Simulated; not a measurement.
**FH₆NOSi₂: one molecule under many settings**

Aim: run FH₆NOSi₂ under a spread of inputs, and see what each costs and gives.

Method: the settings change from run to run; program: unnamed code, Gaussian basis.

### 1 The molecule

The geometry comes from an earlier relaxation with PBE0-D4 in a triple-zeta def2 set; it is a stationary point, not always the lowest conformer.

SMILES `O[SiH2]N[SiH2]F`, 11 atoms, charge 0, spin multiplicity 1.

Atoms are counted from 1 here; the program's logs count them from 0.

Bond lengths: O1–Si2 1.643 Å, O1–H6 0.958 Å, Si2–N3 1.727 Å, Si2–H7 1.485 Å, Si2–H8 1.479 Å, N3–Si4 1.708 Å, N3–H9 1.012 Å, Si4–F5 1.600 Å, Si4–H10 1.480 Å, Si4–H11 1.479 Å. Angles: Si2–O1–H6 117.8°, O1–Si2–N3 113.2°, O1–Si2–H7 111.9°, O1–Si2–H8 103.5°, N3–Si2–H7 104.8°, N3–Si2–H8 111.3°, H7–Si2–H8 112.4°, Si2–N3–Si4 127.9°, Si2–N3–H9 116.0°, Si4–N3–H9 115.9°, N3–Si4–F5 112.5°, N3–Si4–H10 109.6°, N3–Si4–H11 108.7°, F5–Si4–H10 105.9°, F5–Si4–H11 106.7°, H10–Si4–H11 113.3°.

### 2 LC-wPBE/aug-pcseg-2

Options: multiplicity 3.

Input file in.yaml:

```yaml
crystal:
  periodic: [false, false, false]
  atoms:
    - {symbol: O, position_ang: [-1.271084, 1.687775, 1.390554]}
    - {symbol: Si, position_ang: [-0.823785, 0.137135, 1.084843]}
    - {symbol: N, position_ang: [-0.371875, -0.128377, -0.560782]}
    - {symbol: Si, position_ang: [1.143116, -0.634227, -1.164655]}
    - {symbol: F, position_ang: [1.262260, -2.226941, -1.265714]}
    - {symbol: H, position_ang: [-0.624241, 2.377847, 1.235697]}
    - {symbol: H, position_ang: [0.369323, -0.262139, 1.873886]}
    - {symbol: H, position_ang: [-2.025551, -0.645669, 1.444582]}
    - {symbol: H, position_ang: [-1.115396, -0.051717, -1.242598]}
    - {symbol: H, position_ang: [1.322984, -0.124613, -2.542991]}
    - {symbol: H, position_ang: [2.199651, -0.186173, -0.232222]}
basis:
  gaussian: {orbitals: aug-pcseg-2}
magnetization: {spin_polarized: true, initial_magnetization: 2}
hamiltonian: {xc: {name: LC-wPBE}}
output: {forces: true}
```

Command:

```
$ dft run in.yaml --threads 4 --pin off --events-out ev --progress --plain --max-ram 10444MiB
```

Output:

```text
Functional definition: LC-wPBE
  name "LC-wPBE"
  cite "Vydrov & Scuseria, J. Chem. Phys. 125, 234109 (2006) doi:10.1063/1.2409292"
  cite "Heyd & Scuseria, J. Chem. Phys. 120, 7274 (2004) doi:10.1063/1.1668634"
  cite "Ernzerhof & Perdew, J. Chem. Phys. 109, 3313 (1998) doi:10.1063/1.476928"
  cite "Perdew, Burke & Ernzerhof, Phys. Rev. Lett. 77, 3865 (1996) doi:10.1103/PhysRevLett.77.3865"
  parent pbe
  parameter omega = 0.4/bohr
  exchange = pbe_x_sr(omega) + exact_x_lr(omega)
  correlation = pbe_c
1612 factors; their error is unknown
846 factors; integrals over basis functions are off by at most 3.6e-5 eV
mean field evaluation 1: about -22086.7620 eV, gradient 5.6e1 eV
mean field evaluation 2: about -22079.9140 eV, gradient 7.1e1 eV
mean field evaluation 4: about -22099.0632 eV, gradient 4.6e0 eV
mean field evaluation 8: about -22099.8312 eV, gradient 9.6e-1 eV
mean field evaluation 16: about -22100.0172 eV, gradient 1.1e-1 eV
mean field evaluation 32: about -22099.9794 eV, gradient 4.4e-4 eV
mean field -22099.97942973 eV, -812.1592641386 hartree, gradient 1.7e-5 eV, S^2 2.004611; 4 other end points of the search recorded, 0 dependent functions left out
the calculation of the forces begins
reference -22099.97942975 eV, -812.1592641393 hartree; 30, 28 occupied and 346, 348 virtual orbitals, 1612 factors
Total energy: -22099.97942975 eV, -812.1592641393 hartree
Atom 0 at    -1.271084     1.687775     1.390554 Å, force     0.426590    -0.323106    -0.399823 eV/Å
Atom 1 at    -0.823785     0.137135     1.084843 Å, force    -0.917135     0.868169     3.329272 eV/Å
Atom 2 at    -0.371875    -0.128377    -0.560782 Å, force     0.177864    -0.220856     0.976296 eV/Å
Atom 3 at     1.143116    -0.634227    -1.164655 Å, force     3.566268    -1.034282    -1.785389 eV/Å
Atom 4 at     1.262260    -2.226941    -1.265714 Å, force    -0.468792     0.267124     0.337194 eV/Å
Atom 5 at    -0.624241     2.377847     1.235697 Å, force    -0.087054     0.121177     0.029863 eV/Å
Atom 6 at     0.369323    -0.262139     1.873886 Å, force    -0.146823    -0.025830    -0.143395 eV/Å
Atom 7 at    -2.025551    -0.645669     1.444582 Å, force     0.235022    -0.206494    -0.416602 eV/Å
Atom 8 at    -1.115396    -0.051717    -1.242598 Å, force    -2.350199     0.344462    -2.209248 eV/Å
Atom 9 at     1.322984    -0.124613    -2.542991 Å, force    -0.195247     0.135283     0.314510 eV/Å
Atom 10 at     2.199651    -0.186173    -0.232222 Å, force    -0.240494     0.074355    -0.032679 eV/Å
Dipole moment:     0.879897     0.214084     0.761264 e Å
```

It took 44 s on 4 threads of Arm Neoverse V1, shared host; peak memory 2.6 GiB.

Largest force 4.120 eV/Å, dipole 5.68 D, ⟨S²⟩ 2.005.

### 3 wB97M-V/cc-pVDZ

Set apart from the defaults: unrestricted orbitals, high accuracy.

Changes to in.yaml since step 2:

```diff
@@ -15,5 +15,6 @@
 basis:
-  gaussian: {orbitals: aug-pcseg-2}
-magnetization: {spin_polarized: true, initial_magnetization: 2}
-hamiltonian: {xc: {name: LC-wPBE}}
+  gaussian: {orbitals: cc-pVDZ}
+magnetization: {spin_polarized: true, initial_magnetization: 0}
+hamiltonian: {xc: {name: wB97M-V}}
+accuracy: high
 output: {forces: true}
```

The command is unchanged.

Output:

```text
Functional definition: wB97M-V
  name "wB97M-V"
  cite "Mardirossian & Head-Gordon, J. Chem. Phys. 144, 214110 (2016) doi:10.1063/1.4952647"
  cite "Becke, J. Chem. Phys. 107, 8554 (1997) doi:10.1063/1.475007"
  cite "Vydrov & Van Voorhis, J. Chem. Phys. 133, 244103 (2010) doi:10.1063/1.3521275"
  # Of w^i u^j: cxij and so on, Table III.
  parameter omega = 0.3/bohr
  parameter cx = 0.15
  parameter cx01 = 1.007
  parameter cx10 = 0.259
  parameter css00 = 0.443
  parameter css04 = -1.437
  parameter css10 = -4.535
  parameter css20 = -3.390
  parameter css43 = 4.278
  parameter cos00 = 1.000
  parameter cos10 = 1.358
  parameter cos20 = 2.924
  parameter cos21 = -8.812
  parameter cos60 = -1.390
  parameter cos61 = 9.142
  parameter b = 6.0
  parameter c = 0.01
  gx(w, u) = 1 - cx + cx01*u + cx10*w
  gss(w, u) = css00 + css04*u^4 + css10*w + css20*w^2 + css43*w^4*u^3
  gos(w, u) = cos00 + cos10*w + (cos20 + cos21*u)*w^2 + (cos60 + cos61*u)*w^6
  exchange = spin_sum(e_x_unif_sr(omega)*gx(b97_w, b97_u_x)) + cx*exact_x_sr(omega) + exact_x_lr(omega)
  correlation = spin_sum(e_c_pw_mod_same_spin*gss(b97_w, b97_u_same))
      + integral(e_c_pw_mod_opposite_spin*gos(b97_w_opposite, b97_u_opposite)) + vv10(b, c)
2539 factors; integrals over basis functions are off by at most 3.8e-9 eV
452 factors; integrals over basis functions are off by at most 2.4e-9 eV
mean field evaluation 1: about -22100.8227 eV, gradient 4.3e1 eV
mean field evaluation 2: about -22100.7312 eV, gradient 4.4e1 eV
mean field evaluation 4: about -22107.4267 eV, gradient 1.1e0 eV
mean field evaluation 8: about -22107.5620 eV, gradient 5.7e-2 eV
mean field evaluation 16: about -22107.5620 eV, gradient 1.5e-5 eV
mean field -22107.56202549 eV, -812.4379193931 hartree, gradient 3.0e-8 eV, S^2 0.000000; 0 other end points of the search recorded, 0 dependent functions left out
the calculation of the forces begins
reference -22107.56203060 eV, -812.4379195809 hartree; 29, 29 occupied and 79, 79 virtual orbitals, 2539 factors
Total energy: -22107.56203060 eV, -812.4379195809 hartree
Atom 0 at    -1.271084     1.687775     1.390554 Å, force    -0.629868     0.971711     0.288861 eV/Å
Atom 1 at    -0.823785     0.137135     1.084843 Å, force     0.155156    -0.983177     0.455051 eV/Å
Atom 2 at    -0.371875    -0.128377    -0.560782 Å, force    -0.209295     0.102935    -0.230001 eV/Å
Atom 3 at     1.143116    -0.634227    -1.164655 Å, force     0.499766     1.553807    -0.148726 eV/Å
Atom 4 at     1.262260    -2.226941    -1.265714 Å, force     0.124916    -1.850059    -0.113770 eV/Å
Atom 5 at    -0.624241     2.377847     1.235697 Å, force     0.238827     0.211213    -0.054424 eV/Å
Atom 6 at     0.369323    -0.262139     1.873886 Å, force     0.090863    -0.049729     0.045632 eV/Å
Atom 7 at    -2.025551    -0.645669     1.444582 Å, force    -0.081573    -0.028235     0.024037 eV/Å
Atom 8 at    -1.115396    -0.051717    -1.242598 Å, force    -0.259190     0.007356    -0.238010 eV/Å
Atom 9 at     1.322984    -0.124613    -2.542991 Å, force     0.002930     0.034497    -0.093169 eV/Å
Atom 10 at     2.199651    -0.186173    -0.232222 Å, force     0.067467     0.029682     0.064518 eV/Å
Dipole moment:     0.012881     0.403444    -0.149241 e Å
```

Run time: 56 s. Hardware: 4 threads of Arm Neoverse V1, shared host; peak memory 1.5 GiB.

Largest force 1.858 eV/Å, dipole 2.07 D, ⟨S²⟩ 0.000.

### 4 wB97X/cc-pVTZ-DK

Set apart from the defaults: multiplicity 3.

Changes to in.yaml since step 3:

```diff
@@ -15,6 +15,5 @@
 basis:
-  gaussian: {orbitals: cc-pVDZ}
-magnetization: {spin_polarized: true, initial_magnetization: 0}
-hamiltonian: {xc: {name: wB97M-V}}
-accuracy: high
+  gaussian: {orbitals: cc-pVTZ-DK}
+magnetization: {spin_polarized: true, initial_magnetization: 2}
+hamiltonian: {xc: {name: wB97X}}
 output: {forces: true}
```

Launched as before.

Output:

```text
Functional definition: wB97X
  name "wB97X"
  cite "Chai & Head-Gordon, J. Chem. Phys. 128, 084106 (2008) doi:10.1063/1.2834918"
  cite "Becke, J. Chem. Phys. 107, 8554 (1997) doi:10.1063/1.475007"
  parameter omega = 0.3/bohr
  parameter cx = 0.157706
  parameter cx1 = 0.726479
  parameter cx2 = 1.04760
  parameter cx3 = -5.70635
  parameter cx4 = 13.2794
  parameter css1 = -4.33879
  parameter css2 = 18.2308
  parameter css3 = -31.7430
  parameter css4 = 17.2901
  parameter cos1 = 2.37031
  parameter cos2 = -11.3995
  parameter cos3 = 6.58405
  parameter cos4 = -3.78132
  # The coefficients of nought are those of the uniform gas.
  exchange = spin_sum(e_x_unif_sr(omega)*poly(b97_u_x, 1 - cx, cx1, cx2, cx3, cx4)) + cx*exact_x_sr(omega)
      + exact_x_lr(omega)
  correlation = spin_sum(e_c_pw_same_spin*poly(b97_u_same, 1, css1, css2, css3, css4))
      + integral(e_c_pw_opposite_spin*poly(b97_u_opposite, 1, cos1, cos2, cos3, cos4))
1421 factors; their error is unknown
311 factors; integrals over basis functions are off by at most 1.0e-5 eV
mean field evaluation 1: about -22131.6395 eV, gradient 5.3e1 eV
mean field evaluation 2: about -22125.8605 eV, gradient 6.7e1 eV
mean field evaluation 4: about -22142.2775 eV, gradient 4.8e0 eV
mean field evaluation 8: about -22142.9265 eV, gradient 9.2e-1 eV
mean field evaluation 16: about -22143.0933 eV, gradient 8.2e-2 eV
mean field evaluation 32: about -22143.1027 eV, gradient 3.3e-4 eV
mean field -22143.10265140 eV, -813.7440133048 hartree, gradient 2.3e-5 eV, S^2 2.005726; 4 other end points of the search recorded, 0 dependent functions left out
the calculation of the forces begins
reference -22143.10262465 eV, -813.7440123218 hartree; 30, 28 occupied and 212, 214 virtual orbitals, 1421 factors
Total energy: -22143.10262465 eV, -813.7440123218 hartree
Relativity: scalar
Atom 0 at    -1.271084     1.687775     1.390554 Å, force     0.113554     0.365378    -0.181240 eV/Å
Atom 1 at    -0.823785     0.137135     1.084843 Å, force    -0.483803     0.494320     3.406721 eV/Å
Atom 2 at    -0.371875    -0.128377    -0.560782 Å, force     0.053727    -0.141341     0.955132 eV/Å
Atom 3 at     1.143116    -0.634227    -1.164655 Å, force     3.822554    -0.657304    -1.561168 eV/Å
Atom 4 at     1.262260    -2.226941    -1.265714 Å, force    -0.338273    -0.364933     0.202269 eV/Å
Atom 5 at    -0.624241     2.377847     1.235697 Å, force    -0.063060    -0.009991     0.025883 eV/Å
Atom 6 at     0.369323    -0.262139     1.873886 Å, force    -0.215360    -0.075094     0.011676 eV/Å
Atom 7 at    -2.025551    -0.645669     1.444582 Å, force     0.140508    -0.220573    -0.402508 eV/Å
Atom 8 at    -1.115396    -0.051717    -1.242598 Å, force    -2.750816     0.347295    -2.549465 eV/Å
Atom 9 at     1.322984    -0.124613    -2.542991 Å, force    -0.179414     0.156677     0.219428 eV/Å
Atom 10 at     2.199651    -0.186173    -0.232222 Å, force    -0.099617     0.105565    -0.126727 eV/Å
Dipole moment:     0.342194     0.324231     0.252038 e Å
```

Wall time 50 s (4 threads of Arm Neoverse V1, shared host); peak memory 1.5 GiB.

Largest force 4.181 eV/Å, dipole 2.57 D, ⟨S²⟩ 2.006.

### 5 CAM-B3LYP/def2-SVPD

This run has atoms shaken by 0.08 Å, D4 dispersion.

Input file in.yaml:

```yaml
crystal:
  periodic: [false, false, false]
  atoms:
    - {symbol: O, position_ang: [-1.291058, 1.679295, 1.315671]}
    - {symbol: Si, position_ang: [-0.829063, 0.116750, 1.051339]}
    - {symbol: N, position_ang: [-0.401225, 0.011158, -0.534638]}
    - {symbol: Si, position_ang: [1.090855, -0.614991, -1.212633]}
    - {symbol: F, position_ang: [1.295627, -2.191101, -1.348176]}
    - {symbol: H, position_ang: [-0.648256, 2.391770, 1.295879]}
    - {symbol: H, position_ang: [0.317129, -0.220735, 1.839187]}
    - {symbol: H, position_ang: [-2.020133, -0.700064, 1.448321]}
    - {symbol: H, position_ang: [-1.085105, -0.072669, -1.215058]}
    - {symbol: H, position_ang: [1.308990, -0.036167, -2.419506]}
    - {symbol: H, position_ang: [2.103126, -0.326530, -0.319548]}
basis:
  gaussian: {orbitals: def2-SVPD}
hamiltonian: {xc: {name: CAM-B3LYP}, dispersion: d4}
output: {forces: true}
```

The command is unchanged.

Output:

```text
Functional definition: CAM-B3LYP
  name "CAM-B3LYP"
  cite "Yanai, Tew & Handy, Chem. Phys. Lett. 393, 51 (2004) doi:10.1016/j.cplett.2004.06.011"
  cite "Iikura, Tsuneda, Yanai & Hirao, J. Chem. Phys. 115, 3540 (2001) doi:10.1063/1.1383587"
  cite "Becke, Phys. Rev. A 38, 3098 (1988) doi:10.1103/PhysRevA.38.3098"
  cite "Lee, Yang & Parr, Phys. Rev. B 37, 785 (1988) doi:10.1103/PhysRevB.37.785"
  cite "Vosko, Wilk & Nusair, Can. J. Phys. 58, 1200 (1980) doi:10.1139/p80-159"
  parameter alpha = 0.19
  parameter beta = 0.46
  parameter omega = 0.33/bohr
  parameter ac = 0.81
  # Exact exchange under (alpha + beta erf(omega r))/r, Becke's under what is left of 1/r.
  exchange = (1 - alpha - beta)*b88_x + beta*b88_x_sr(omega) + alpha*exact_x + beta*exact_x_lr(omega)
  correlation = (1 - ac)*vwn5_c + ac*lyp_c
1403 factors; their error is unknown
621 factors; integrals over basis functions are off by at most 2.0e-5 eV
mean field evaluation 1: about -22090.6703 eV, gradient 7.1e1 eV
mean field evaluation 2: about -22084.5780 eV, gradient 9.1e1 eV
mean field evaluation 4: about -22099.4711 eV, gradient 3.7e0 eV
mean field evaluation 8: about -22099.4986 eV, gradient 7.3e-2 eV
mean field evaluation 16: about -22099.6059 eV, gradient 3.7e-5 eV
mean field -22099.60592324 eV, -812.1455380281 hartree, gradient 3.7e-5 eV, S^2 0.000000; 0 other end points of the search recorded, 0 dependent functions left out
the calculation of the forces begins
reference -22099.60607738 eV, -812.1455436927 hartree; 29, 29 occupied and 133, 133 virtual orbitals, 1403 factors
Total energy: -22099.80985997 eV, -812.1530325649 hartree
Atom 0 at    -1.291058     1.679295     1.315671 Å, force    -0.414614     0.651742     0.570264 eV/Å
Atom 1 at    -0.829063     0.116750     1.051339 Å, force    -1.641232     0.339106     2.133450 eV/Å
Atom 2 at    -0.401225     0.011158    -0.534638 Å, force     3.186172    -1.606646    -2.013709 eV/Å
Atom 3 at     1.090855    -0.614991    -1.212633 Å, force    -1.535859     0.419172     2.168224 eV/Å
Atom 4 at     1.295627    -2.191101    -1.348176 Å, force    -0.430830    -1.670891    -0.388697 eV/Å
Atom 5 at    -0.648256     2.391770     1.295879 Å, force    -0.008580    -0.023984    -0.045112 eV/Å
Atom 6 at     0.317129    -0.220735     1.839187 Å, force     0.918086    -0.335280     0.598424 eV/Å
Atom 7 at    -2.020133    -0.700064     1.448321 Å, force     0.201851     0.149395    -0.167814 eV/Å
Atom 8 at    -1.085105    -0.072669    -1.215058 Å, force    -2.149907     0.206518    -1.566633 eV/Å
Atom 9 at     1.308990    -0.036167    -2.419506 Å, force     0.208797     1.078013    -2.896716 eV/Å
Atom 10 at     2.103126    -0.326530    -0.319548 Å, force     1.666117     0.792856     1.608318 eV/Å
Dipole moment:     0.075613     0.251907    -0.208113 e Å
```

Wall time 3.7 s (4 threads of Arm Neoverse V1, shared host); peak memory 0.55 GiB.

Largest force 4.097 eV/Å, dipole 1.61 D.

### 6 r2SCAN0/ANO-RCC-VTZP

Set apart from the defaults: atoms shaken by 0.08 Å, density fitting with def2-universal-jkfit, D3(BJ) dispersion.

Input file in.yaml:

```yaml
crystal:
  periodic: [false, false, false]
  atoms:
    - {symbol: O, position_ang: [-1.396901, 1.628441, 1.409784]}
    - {symbol: Si, position_ang: [-0.905627, 0.119740, 1.008927]}
    - {symbol: N, position_ang: [-0.371742, -0.177450, -0.556139]}
    - {symbol: Si, position_ang: [1.094129, -0.648371, -1.144777]}
    - {symbol: F, position_ang: [1.342091, -2.171327, -1.119834]}
    - {symbol: H, position_ang: [-0.627455, 2.406415, 1.331179]}
    - {symbol: H, position_ang: [0.441034, -0.361404, 1.776119]}
    - {symbol: H, position_ang: [-2.061203, -0.498639, 1.325598]}
    - {symbol: H, position_ang: [-1.096479, -0.236480, -1.271775]}
    - {symbol: H, position_ang: [1.425835, -0.145797, -2.480351]}
    - {symbol: H, position_ang: [2.108055, -0.215366, -0.285387]}
basis:
  gaussian: {orbitals: ANO-RCC-VTZP, fitting: {mean_field: def2-universal-jkfit}}
hamiltonian: {xc: {name: r2SCAN0}, dispersion: d3bj}
```

Same command.

Output:

```text
Warning: the engine holds no damping parameters fitted to this dispersion correction and functional, so the run takes those fitted to r2scan0 beside the three-body term, which d3bj leaves out (hamiltonian.dispersion, under Limitations)
Functional definition: r2SCAN0
  name "r2SCAN0"
  cite "Bursch, Neugebauer, Ehlert & Grimme, J. Chem. Phys. 156, 134105 (2022) doi:10.1063/5.0086040"
  cite "Furness, Kaplan, Ning, Perdew & Sun, J. Phys. Chem. Lett. 11, 8208 (2020) doi:10.1021/acs.jpclett.0c02405"
  cite "Furness, Kaplan, Ning, Perdew & Sun, J. Phys. Chem. Lett. 11, 9248 (2020) doi:10.1021/acs.jpclett.0c03077"
  parent r2scan
  parameter a = 0.25
  parameter k0 = 0.174
  parameter k1 = 0.065
  parameter a1 = 4.9479
  exchange = (1 - a)*r2scan_x(k0 = k0, k1 = k1, a1 = a1) + a*exact_x
  correlation = r2scan_c
595 factors; integrals over basis functions are off by at most 5.8e-1 eV
mean field evaluation 1: about -22136.8298 eV, gradient 7.6e1 eV
mean field evaluation 2: about -22126.2995 eV, gradient 1.0e2 eV
mean field evaluation 4: about -22146.3708 eV, gradient 6.0e0 eV
mean field evaluation 8: about -22146.4336 eV, gradient 9.1e-2 eV
mean field -22146.43358528 eV, -813.8664228673 hartree, gradient 6.5e-5 eV, S^2 0.000000; 0 other end points of the search recorded, 0 dependent functions left out
reference -22146.43360315 eV, -813.8664235240 hartree; 29, 29 occupied and 213, 213 virtual orbitals, 595 factors
Total energy: -22146.51260648 eV, -813.8693268428 hartree
Relativity: scalar
```

Wall time 9 s (4 threads of Arm Neoverse V1, shared host); peak memory 0.46 GiB.

### 7 BCCD(T)/def2-mTZVP

Options: unrestricted orbitals, a point charge of -1.00 e beside it, high accuracy.

Input file in.yaml:

```yaml
crystal:
  periodic: [false, false, false]
  atoms:
    - {symbol: O, position_ang: [-1.271084, 1.687775, 1.390554]}
    - {symbol: Si, position_ang: [-0.823785, 0.137135, 1.084843]}
    - {symbol: N, position_ang: [-0.371875, -0.128377, -0.560782]}
    - {symbol: Si, position_ang: [1.143116, -0.634227, -1.164655]}
    - {symbol: F, position_ang: [1.262260, -2.226941, -1.265714]}
    - {symbol: H, position_ang: [-0.624241, 2.377847, 1.235697]}
    - {symbol: H, position_ang: [0.369323, -0.262139, 1.873886]}
    - {symbol: H, position_ang: [-2.025551, -0.645669, 1.444582]}
    - {symbol: H, position_ang: [-1.115396, -0.051717, -1.242598]}
    - {symbol: H, position_ang: [1.322984, -0.124613, -2.542991]}
    - {symbol: H, position_ang: [2.199651, -0.186173, -0.232222]}
basis:
  gaussian: {orbitals: def2-mTZVP, point_charges: [{charge: -1.00, position_ang: [6.092, -0.097, 0.787]}]}
magnetization: {spin_polarized: true, initial_magnetization: 0}
hamiltonian: {xc: {name: HF}}
correlation: {method: bccd_t}
accuracy: high
```

The command is unchanged.

Output:

```text
Functional definition: HF
  name "HF"
  cite "Fock, Z. Phys. 61, 126 (1930) doi:10.1007/BF01340294"
  parent pbe
  exchange = exact_x
  correlation = 0
2491 factors; integrals over basis functions are off by at most 1.5e-8 eV
mean field evaluation 1: about -22046.3860 eV, gradient 3.7e1 eV
mean field evaluation 2: about -22046.3927 eV, gradient 3.7e1 eV
mean field evaluation 4: about -22051.5187 eV, gradient 2.4e0 eV
mean field evaluation 8: about -22051.5591 eV, gradient 1.8e-4 eV
mean field evaluation 16: about -22051.5092 eV, gradient 2.3e0 eV
mean field -22051.55913623 eV, -810.3798511730 hartree, gradient 2.3e-8 eV, S^2 0.000000; 0 other end points of the search recorded, 0 dependent functions left out
13 core orbitals not correlated: weight in the atoms' cores, before any rotation towards them, 1.000 or more for the frozen orbitals, at most 0.000 for the correlated occupied ones
reference -22051.55913623 eV, -810.3798511730 hartree; 16, 16 occupied and 95, 95 virtual orbitals, 2491 factors
second order -19.93990385 eV of doubles, -0.00000000 eV of singles
cycle   1  -20.13192103 eV  change   -1.9e-1 eV  update   1.1e-1
cycle   2  -20.62955090 eV  change   -5.0e-1 eV  update   3.4e-2
cycle   3  -20.75997612 eV  change   -1.3e-1 eV  update   1.7e-2
cycle   4  -20.75414578 eV  change    5.8e-3 eV  update   4.0e-3
cycle   5  -20.75021552 eV  change    3.9e-3 eV  update   1.4e-3
cycle   6  -20.75016078 eV  change    5.5e-5 eV  update   5.1e-4
cycle   7  -20.74976144 eV  change    4.0e-4 eV  update   1.7e-4
cycle   8  -20.74975285 eV  change    8.6e-6 eV  update   5.3e-5
cycle   9  -20.74975555 eV  change   -2.7e-6 eV  update   1.7e-5
cycle  10  -20.74975957 eV  change   -4.0e-6 eV  update   5.6e-6
cycle  11  -20.74975828 eV  change    1.3e-6 eV  update   2.3e-6
cycle  12  -20.74976056 eV  change   -2.3e-6 eV  update   8.7e-7
cycle  13  -20.74976021 eV  change    3.5e-7 eV  update   3.4e-7
cycle  14  -20.74976012 eV  change    8.3e-8 eV  update   1.3e-7
cycle  15  -20.74976025 eV  change   -1.3e-7 eV  update   5.5e-8
cycle  16  -20.74976024 eV  change    5.7e-9 eV  update   3.0e-8
cycle  17  -20.74976033 eV  change   -8.4e-8 eV  update   1.0e-7
cycle  18  -20.74976034 eV  change   -7.7e-9 eV  update   2.3e-8
cycle  19  -20.74976034 eV  change  -1.9e-10 eV  update   6.4e-9
cycle  20  -20.74976034 eV  change   1.9e-10 eV  update   2.3e-9
perturbative correction -0.65435234 eV, -0.0240470049 hartree
Total energy: -22072.96324891 eV, -811.1664378056 hartree
```

Wall time 2.2 min (4 threads of Arm Neoverse V1, shared host); peak memory 3.9 GiB.

⟨S²⟩ 0.000.

(Part 1 of 2 ends here.)
